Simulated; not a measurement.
Program: an electronic-structure code.

input.yaml

```yaml
accuracy: low
crystal:
  lattice:
    - [4.42178, 0.0, 0.0]
    - [0.0, 4.42178, 0.0]
    - [0.0, 0.0, 9.44148]
  atoms:
    - { symbol: Li, position: [0.44718592, 0.01957454, 0.21333185] }
    - { symbol: In, position: [-0.0066457, -0.03465246, 0.00212673] }
    - { symbol: In, position: [-0.0435165, 0.4998325, 0.27591501] }
    - { symbol: O, position: [-0.02085938, -0.01332034, 0.21680374] }
    - { symbol: O, position: [0.52724559, -0.04467472, 0.00515345] }
    - { symbol: O, position: [-0.03131871, 0.45133808, 0.03676201] }
    - { symbol: O, position: [0.02561197, -0.05530742, 0.78582028] }
    - { symbol: Li, position: [0.4409736, 0.50520041, 0.0125559] }
    - { symbol: Li, position: [0.05902145, 0.50416631, 0.71960744] }
    - { symbol: In, position: [0.46679646, 0.55444805, 0.48237916] }
    - { symbol: In, position: [0.59079687, -0.0087434, 0.73675904] }
    - { symbol: O, position: [0.50371594, 0.48672948, 0.70494139] }
    - { symbol: O, position: [-0.00077602, 0.50102879, 0.50845245] }
    - { symbol: O, position: [0.51437185, 0.06498815, 0.52461915] }
    - { symbol: O, position: [0.45159043, 0.5185491, 0.26132884] }
total_charge: -1
basis:
  ecutwfc: 420.0
kpoints:
  mp_grid: { grid: [2, 2, 1] }
hamiltonian:
  xc: pbesol
scf:
  occupations: { method: fermi_dirac, width: 0.05 }
  lower_state_search: "off"
  max_iter: 76
md:
  timestep: 1
  n_steps: 25
  ensemble: nve
  temperature: 1170.0
  initial_velocities: maxwell_boltzmann
  seed: 758567
  temperature_schedule: [{ n_steps: 10, end_temperature: 100.0 }]
```

Run as:

```bash
$ dft run input.yaml --threads 1 --pin off --max-ram 3072MiB --backend cpu --events-out ev --progress --plain --runs-dir out
```

Question: What does the program answer?

Answer: The program refused the input.

```
Error: invalid value for `md.temperature_schedule`: only applies to ensemble: nvt_langevin, nvt_nose_hoover or npt_langevin, whose set-point it moves — drop it or switch ensemble
```

Timing: the PBEsol dynamics run behind this (15 atoms in its input) lasted 0.23 s of wall time on one thread of Arm Neoverse V2, with a peak memory of 0.1 GiB. The host was shared, and the program was a development build.
